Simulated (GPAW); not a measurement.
# CoSi4Ni (R-3m) in GPAW: band structure with PBEsol

Aim: the band structure of CoSi4Ni with PBEsol.

Program: GPAW 26.7.0. These are calculated values, not measurements. Logs are shortened: lines on timing, memory, paths and dates and some standing lists are left out, and cuts for length are marked. The log counts tension as positive stress, the text compression.

## Step 1: The crystal as given

Symmetry: R-3m, No. 166, trigonal system. The conventional cell has a = 3.770 Å, b = 3.770 Å, c = 18.484 Å, α = 90.00°, β = 90.00°, γ = 120.00°. Ni (site symmetry -3m) is surrounded by 8 Si at 2.32 to 2.35 Å. Co (site symmetry -3m) has 8 Si at 2.28 to 2.30 Å as nearest neighbours. Around Si (site symmetry 3m) lie 3 Co at 2.30 Å and 1 Ni at 2.35 Å and 3 Si at 2.62 Å. Around Si (site symmetry 3m) lie 1 Co at 2.28 Å and 3 Ni at 2.32 Å.

The cell comes from a database or a generator and needn't be the stable form of this composition.

## Step 2: Band structure, PBEsol, collinear spin, ferromagnetic start

Input file run.py:

```python
from ase import Atoms
from ase.dft.bandgap import bandgap
from ase.io import write
from ase.units import GPa
from gpaw import GPAW, PW, setup_paths

setup_paths.insert(0, '.')

atoms = Atoms(['Ni', 'Co', 'Si', 'Si', 'Si', 'Si'],
              cell=[[1.8852087197, 1.0884257618, 6.161341896],
                    [-1.8852087197, 1.0884257618, 6.161341896],
                    [0.0, -2.1768515236, 6.161341896]],
              scaled_positions=[[0.5, 0.5, 0.5],
                                [0.0, 0.0, 0.0],
                                [0.62699239, 0.62699239, 0.62699239],
                                [0.12313013, 0.12313013, 0.12313013],
                                [0.87686987, 0.87686987, 0.87686987],
                                [0.37300761, 0.37300761, 0.37300761]],
              pbc=True)
atoms.set_initial_magnetic_moments([1.0, 2.0, 0.0, 0.0, 0.0, 0.0])

calc = GPAW(mode=PW(600),
            xc='PBEsol',
            kpts={'size': (6, 6, 6), 'gamma': True},
            occupations={'name': 'fermi-dirac', 'width': 0.05},
            nbands=39,
            convergence={'density': 1e-05, 'energy': 1e-05},
            maxiter=150,
            txt='gpaw.txt')
atoms.calc = calc
energy = atoms.get_potential_energy()
forces = atoms.get_forces()
stress = atoms.get_stress()
calc.write('gs.gpw')
write('result.traj', atoms)
print(f'Energy: {energy:.6f} eV')
print('Forces (eV/A):')
print(forces.round(4))
print('Stress (GPa):', (stress / GPa).round(3))
print('Moments:', calc.get_magnetic_moments().round(3))
print('Fermi level:', round(calc.get_fermi_level(), 4), 'eV')
print(f'Gap: {bandgap(calc)[0]:.4f} eV, direct: {bandgap(calc, direct=True)[0]:.4f} eV')

path = atoms.cell.bandpath('GLB1,BZGX,QFP1Z,LP', npoints=80, eps=1e-4)
bs_calc = calc.fixed_density(kpts=path, symmetry='off', nbands=57,
                             convergence={'bands': 'CBM+6.0', 'eigenstates': 1e-6}, txt='bands.txt')
bs = bs_calc.band_structure()
bs.write('bs.json')
print(f'Gap on the path: {bandgap(bs_calc)[0]:.4f} eV')
```

Potentials or basis: PAW data sets generated in the run's folder for this functional, pw.

Started as:

```bash
gpaw-setup -f PBEsol Co Ni Si
OMP_NUM_THREADS=1 python run.py
```

gpaw.txt:

```text
__  _  _
 | _ |_)|_||  |
 |__||  | ||/\| - 26.7.0

Input parameters:
  mode=PW(ecut=600.0),
  convergence={'density': 1e-05, 'energy': 1e-05},
  kpts=MonkhorstPack(size=(6, 6, 6), gamma=True),
  maxiter=150,
  nbands=39,
  occupations=Occupations(name='fermi-dirac', width=0.05),
  xc=XC(name='PBEsol')

Diagonalizing LCAO Hamiltonian
Converting LCAO to pw mode

       Si

       Si

       Ni

       Si

       Si

       Co

Atoms  # Å, Bohr magnetons
|   | symbol |        x |         y |         z |    initial magnetic moments |
|---|--------|----------|-----------|-----------|-----------------------------|
| 0 |     Ni | 0.000000 |  0.000000 |  9.242013 | ( 0.0000,  0.0000,  1.0000) |
| 1 |     Co | 0.000000 |  0.000000 |  0.000000 | ( 0.0000,  0.0000,  2.0000) |
| 2 |     Si | 0.000000 | -0.000000 | 11.589343 | ( 0.0000,  0.0000,  0.0000) |
| 3 |     Si | 0.000000 | -0.000000 |  2.275940 | ( 0.0000,  0.0000,  0.0000) |
| 4 |     Si | 0.000000 | -0.000000 | 16.208085 | ( 0.0000,  0.0000,  0.0000) |
| 5 |     Si | 0.000000 |  0.000000 |  6.894682 | ( 0.0000,  0.0000,  0.0000) |

Unit cell  # Å
| periodic |         x |         y |        z |  lengths |    angles |
|----------|-----------|-----------|----------|----------|-----------|
|      yes |  1.885209 |  1.088426 | 6.161342 | 6.534586 | 33.535994 |
|      yes | -1.885209 |  1.088426 | 6.161342 | 6.534586 | 33.535994 |
|      yes |  0.000000 | -2.176852 | 6.161342 | 6.534586 | 33.535994 |

Number of symmetries: 12
Symmetry operations  # r_c * U_cc + t_c -> r_c
|    | kind |            matrix            |
|----|------|------------------------------|
|  0 |  E   |  1, 0, 0,  0, 1, 0,  0, 0, 1 |
|  1 |  σ   |  1, 0, 0,  0, 0, 1,  0, 1, 0 |
|  2 |  σ   |  0, 1, 0,  1, 0, 0,  0, 0, 1 |
|  3 |  C3  |  0, 1, 0,  0, 0, 1,  1, 0, 0 |
|  4 |  C3  |  0, 0, 1,  1, 0, 0,  0, 1, 0 |
|  5 |  σ   |  0, 0, 1,  0, 1, 0,  1, 0, 0 |
|  6 |  C2  |  0, 0,-1,  0,-1, 0, -1, 0, 0 |
|  7 |  S6  |  0, 0,-1, -1, 0, 0,  0,-1, 0 |
|  8 |  S6  |  0,-1, 0,  0, 0,-1, -1, 0, 0 |
|  9 |  C2  |  0,-1, 0, -1, 0, 0,  0, 0,-1 |
| 10 |  C2  | -1, 0, 0,  0, 0,-1,  0,-1, 0 |
| 11 |  i   | -1, 0, 0,  0,-1, 0,  0, 0,-1 |

BZ-sampling:
  Number of BZ points: 216
  Number of IBZ points: 32

  Monkhorst-Pack size: [6, 6, 6]
  Monkhorst-Pack shift: [0.08333333333333333, 0.08333333333333333, 0.08333333333333333]

K-points  # in reciprocal-cell coordinates
|     |                                coordinates |     weight |
|-----|--------------------------------------------|------------|
|   0 | (  0.00000000,   0.00000000,   0.00000000) | 0.00462963 |
|   1 | (  0.16666667,   0.00000000,  -0.16666667) | 0.02777778 |
|   2 | (  0.16666667,   0.00000000,   0.00000000) | 0.02777778 |
|   3 | (  0.16666667,   0.16666667,  -0.16666667) | 0.02777778 |
|   4 | (  0.16666667,   0.16666667,   0.00000000) | 0.02777778 |
|   5 | (  0.16666667,   0.16666667,   0.16666667) | 0.00925926 |
|   6 | (  0.33333333,  -0.16666667,  -0.16666667) | 0.02777778 |
|   7 | (  0.33333333,   0.00000000,  -0.33333333) | 0.02777778 |
|   8 | (  0.33333333,   0.00000000,  -0.16666667) | 0.05555556 |
|   9 | (  0.33333333,   0.00000000,   0.00000000) | 0.02777778 |
| ... |                                            |            |
|  31 | (  0.50000000,   0.50000000,   0.50000000) | 0.00462963 |

Plane wave coefficients: 2557
Cutoff: 600.0 eV

Spin-components: 2 (collinear spins)
Bands:           39
Projectors:      32
Spin-degeneracy: 1
Datatype:        complex128

Parallelization:
  kpt:    1
  domain: 1
  band:   1

Density:
  Valence electrons: 41.0
  Components: 2
  Grid points: [40 40 40]
  Charge: 0.0  # |e|

Potential:
  Grid points: [40 40 40]

species:
  Ni:
    name:    Nickel
    Z:       28.0
    valence: 16
    core:    12
    charge:  0.0  # [|e|]
    compensation charges:
      type: gauss
      rc: 0.36  # [Å]
      lmax: 2
    cutoffs:
      filter: 2.14  # [Å]
      core: 1.98  # [Å]
    projectors
    | kind |    occ | energy [eV] | rcut [Å] |
    |------|--------|-------------|----------|
    |   4s |  2.000 |      -5.661 |    1.164 |
    |   3p |  6.000 |     -71.261 |    1.207 |
    |   4p |  0.000 |      -1.193 |    1.207 |
    |   3d |  8.000 |      -8.901 |    1.138 |
    |    s |        |      21.550 |    1.164 |
    |    d |        |      18.310 |    1.138 |

    Using partial waves for Ni as LCAO basis

  Co:
    name:    Cobalt
    Z:       27.0
    valence: 9
    core:    18
    charge:  0.0  # [|e|]
    compensation charges:
      type: gauss
      rc: 0.32  # [Å]
      lmax: 2
    cutoffs:
      filter: 1.87  # [Å]
      core: 2.55  # [Å]
    projectors
    | kind |    occ | energy [eV] | rcut [Å] |
    |------|--------|-------------|----------|
    |   4s |  2.000 |      -5.488 |    1.005 |
    |   4p |  0.000 |      -1.248 |    1.058 |
    |   3d |  7.000 |      -8.230 |    1.005 |
    |    s |        |      21.723 |    1.005 |
    |    p |        |      25.963 |    1.058 |
    |    d |        |      18.981 |    1.005 |

    Using partial waves for Co as LCAO basis

  Si:
    name:    Silicon
    Z:       14.0
    valence: 4
    core:    10
    charge:  0.0  # [|e|]
    compensation charges:
      type: gauss
      rc: 0.33  # [Å]
      lmax: 2
    cutoffs:
      filter: 1.86  # [Å]
      core: 2.06  # [Å]
    projectors
    | kind |    occ | energy [eV] | rcut [Å] |
    |------|--------|-------------|----------|
    |   3s |  2.000 |     -10.768 |    1.058 |
    |   3p |  2.000 |      -4.057 |    1.058 |
    |    s |        |      16.444 |    1.058 |
    |    p |        |      23.155 |    1.058 |
    |    d |        |       0.000 |    1.058 |

    Using partial waves for Si as LCAO basis

Reference energy: -110688.236163  # eV

eigensolver:
  PPCG
  Converge bands: occupied
  niter=2

density mixing:
  MSR1-Mixer
  Pratt-step length: 0.05
  Maximum mixing coefficient: 0.75
  Old densities: 10
  SVD Regularization: 0.005
  Good broyden scale: 1.0
  Trust region scale: 1.0
  Backstep threshold: 4.0
  History deletion threshold: 6.0
  Fourier metric: weight=20.0, sigma=0.015

occupation numbers:
  Fermi-Dirac:
    width: 0.0500  # eV

poisson solver:
  ecut: 4800.0  # eV

xc functional:
  name: PBEsol with 2 nearest neighbor stencil

convergence criteria:
- Maximum integral of absolute [dens]ity change: 1e-05 electrons / valence electron
- Maximum [total energy] change in last 3 cyles: 1e-05 eV / valence electron
- Maximum integral of absolute [eigenst]ate change: 4e-08 eV^2 / valence electron
maximum number of iterations: 150

SCF iterations
|iter     | |      energy | eigst |  dens |  magmom |
|---------|-|-------------|-------|-------|---------|
|iter:   1| |  -43.728429 | +0.75 |       |  +3.0056|
|iter:   2| |  -43.260258 | -1.31 | -0.77 |  +2.8691|
|iter:   3| |  -42.964511 | -1.93 | -0.82 |  +2.0149|
|iter:   4| |  -44.277729 | -1.48 | -1.01 |  +0.9629|
|iter:   5| |  -43.105979 | -1.80 | -1.18 |  +0.5047|
|iter:   6| |  -43.120262 | -2.89 | -1.60 |  +0.1349|
|iter:   7| |  -43.134086 | -3.19 | -1.84 |  -0.1055|
|iter:   8| |  -43.129416 | -3.68 | -2.08 |  -0.0749|
|iter:   9| |  -43.129587 | -5.14 | -2.50 |  -0.0241|
|iter:  10| |  -43.129677c| -5.57 | -2.91 |  +0.0000|
|iter:  11| |  -43.129676c| -7.13 | -3.72 |  +0.0011|
|iter:  12| |  -43.129677c| -7.77c| -4.00 |  +0.0006|
|iter:  13| |  -43.129678c| -7.84c| -4.59 |  +0.0002|
|iter:  14| |  -43.129678c| -8.10c| -5.08c|  +0.0000|

Converged in 14 steps
Energy contributions relative to reference atoms: (reference = -110688.236163)

Energy contributions:
  Kinetic:          36.395467
  Coulomb:         -24.694170
  Zero:             -0.025668
  External:          0.000000
  Xc:              -54.799794
  Entropy:          -0.011025
  Spinorbit:         0.000000
  ----------------------------
  Free energy:     -43.135190
  Extrapolated:    -43.129678

dipole moment: (0.000000, -0.000000, -50.138794)  # |e|*Ang

Total magnetic moment: (0.000000, 0.000000, 0.000005)

Local magnetic moments
|        x |        y |         z |
|----------|----------|-----------|
| 0.000000 | 0.000000 |  0.000001 |  # Ni   0
| 0.000000 | 0.000000 |  0.000005 |  # Co   1
| 0.000000 | 0.000000 | -0.000000 |  # Si   2
| 0.000000 | 0.000000 | -0.000001 |  # Si   3
| 0.000000 | 0.000000 | -0.000001 |  # Si   4
| 0.000000 | 0.000000 | -0.000000 |  # Si   5

Fermi level: 9.848
Eigenvalues  # (at kpt = [0.000, 0.000, 0.000])
| band index |      eig [eV] | occ [0-1] |      eig [eV] | occ [0-1] |
|------------|---------------|-----------|---------------|-----------|
|          0 |       -54.806 |     1.000 |       -54.806 |     1.000 |
|        ... |               |           |               |           |
|         10 |         5.613 |     1.000 |         5.613 |     1.000 |
|         11 |         6.771 |     1.000 |         6.771 |     1.000 |
|         12 |         6.771 |     1.000 |         6.771 |     1.000 |
|         13 |         6.864 |     1.000 |         6.864 |     1.000 |
|         14 |         7.627 |     1.000 |         7.627 |     1.000 |
|         15 |         7.627 |     1.000 |         7.627 |     1.000 |
|         16 |         8.914 |     1.000 |         8.914 |     1.000 |
|         17 |         8.914 |     1.000 |         8.914 |     1.000 |
|         18 |        10.391 |     0.000 |        10.391 |     0.000 |
|         19 |        12.157 |     0.000 |        12.157 |     0.000 |
|         20 |        12.374 |     0.000 |        12.374 |     0.000 |
|         21 |        12.374 |     0.000 |        12.374 |     0.000 |
|         22 |        12.509 |     0.000 |        12.509 |     0.000 |
|         23 |        12.717 |     0.000 |        12.717 |     0.000 |
|         24 |        12.717 |     0.000 |        12.717 |     0.000 |
|         25 |        12.748 |     0.000 |        12.748 |     0.000 |
|        ... |               |           |               |           |
|         38 |        21.898 |     0.000 |        21.898 |     0.000 |

No gap
No difference between direct/indirect transitions

Forces  # eV/Ang
|        x |        y |        z |
|----------|----------|----------|
|  0.00000 |  0.00000 |  0.00000 |  # Ni   0
|  0.00000 |  0.00000 |  0.00000 |  # Co   1
| -0.00000 |  0.00000 |  0.00374 |  # Si   2
|  0.00000 | -0.00000 |  0.01228 |  # Si   3
|  0.00000 |  0.00000 | -0.01228 |  # Si   4
|  0.00000 |  0.00000 | -0.00374 |  # Si   5

Stress tensor  # eV/Ang^3
|         x |         y |         z |
|-----------|-----------|-----------|
| -0.007937 |  0.000000 |  0.000000 |
| -0.000000 | -0.007937 | -0.000000 |
|  0.000000 | -0.000000 | -0.008333 |

# Writing to gs.gpw (mode='')
```

Run time: 20 min. Hardware: 1 thread of Arm Neoverse V1, shared host; peak memory 0.93 GiB.

Results:

```yaml
Free_energy: -43.1352 eV
Pressure: 1.3 GPa
Largest_force: 0.012 eV/Å
Band_gap_along_the_path: none (metal or under the smearing width)
Net_moment: 0.00 μB per cell
```

Forces on the atoms (eV/Å):
```
Ni   0.000  0.000  0.000
Co   0.000  0.000  0.000
Si   0.000  0.000  0.004
Si   0.000  0.000  0.012
Si   0.000  0.000 -0.012
Si   0.000  0.000 -0.004
```

Levels at the corners of the path, in eV from the Fermi level:
Spin up:
```tsv
point	band 19	band 20	band 21	band 22	band 23	band 24
Γ	0.54	2.31	2.53	2.53	2.66	2.87
L	-2.12	-1.41	-1.18	0.84	1.73	4.37
B1	-1.93	-1.55	-1.11	1.54	1.61	4.08
B	-1.93	-1.55	-1.11	1.54	1.61	4.08
Z	0.46	0.73	0.73	1.86	1.96	3.18
Γ	0.54	2.31	2.53	2.53	2.66	2.87
X	-1.89	-1.60	-1.06	1.38	2.33	3.06
Q	-1.89	-1.60	-1.06	1.38	2.33	3.06
F	-1.87	-0.95	-0.94	0.75	2.15	2.33
P1	-1.97	-1.24	-1.02	0.77	1.88	2.36
Z	0.46	0.73	0.73	1.86	1.96	3.18
L	-2.12	-1.41	-1.18	0.84	1.73	4.37
P	-1.97	-1.24	-1.02	0.77	1.88	2.36
```
Spin down:
| point | band 19 | band 20 | band 21 | band 22 | band 23 | band 24 |
| --- | --- | --- | --- | --- | --- | --- |
| Γ | 0.54 | 2.31 | 2.53 | 2.53 | 2.66 | 2.87 |
| L | -2.12 | -1.41 | -1.18 | 0.84 | 1.73 | 4.37 |
| B1 | -1.93 | -1.55 | -1.11 | 1.54 | 1.61 | 4.08 |
| B | -1.93 | -1.55 | -1.11 | 1.54 | 1.61 | 4.08 |
| Z | 0.46 | 0.73 | 0.73 | 1.86 | 1.96 | 3.18 |
| Γ | 0.54 | 2.31 | 2.53 | 2.53 | 2.66 | 2.87 |
| X | -1.89 | -1.60 | -1.06 | 1.38 | 2.33 | 3.06 |
| Q | -1.89 | -1.60 | -1.06 | 1.38 | 2.33 | 3.06 |
| F | -1.87 | -0.95 | -0.94 | 0.75 | 2.15 | 2.33 |
| P1 | -1.97 | -1.24 | -1.02 | 0.77 | 1.88 | 2.36 |
| Z | 0.46 | 0.73 | 0.73 | 1.86 | 1.96 | 3.18 |
| L | -2.12 | -1.41 | -1.18 | 0.84 | 1.73 | 4.37 |
| P | -1.97 | -1.24 | -1.02 | 0.77 | 1.88 | 2.36 |

Caveat: the starting moments collapsed, and a magnetic state may lie lower; the stock nickel data set gives pressures a few GPa off other programs; the program warned that so skewed a cell can give wrong results.
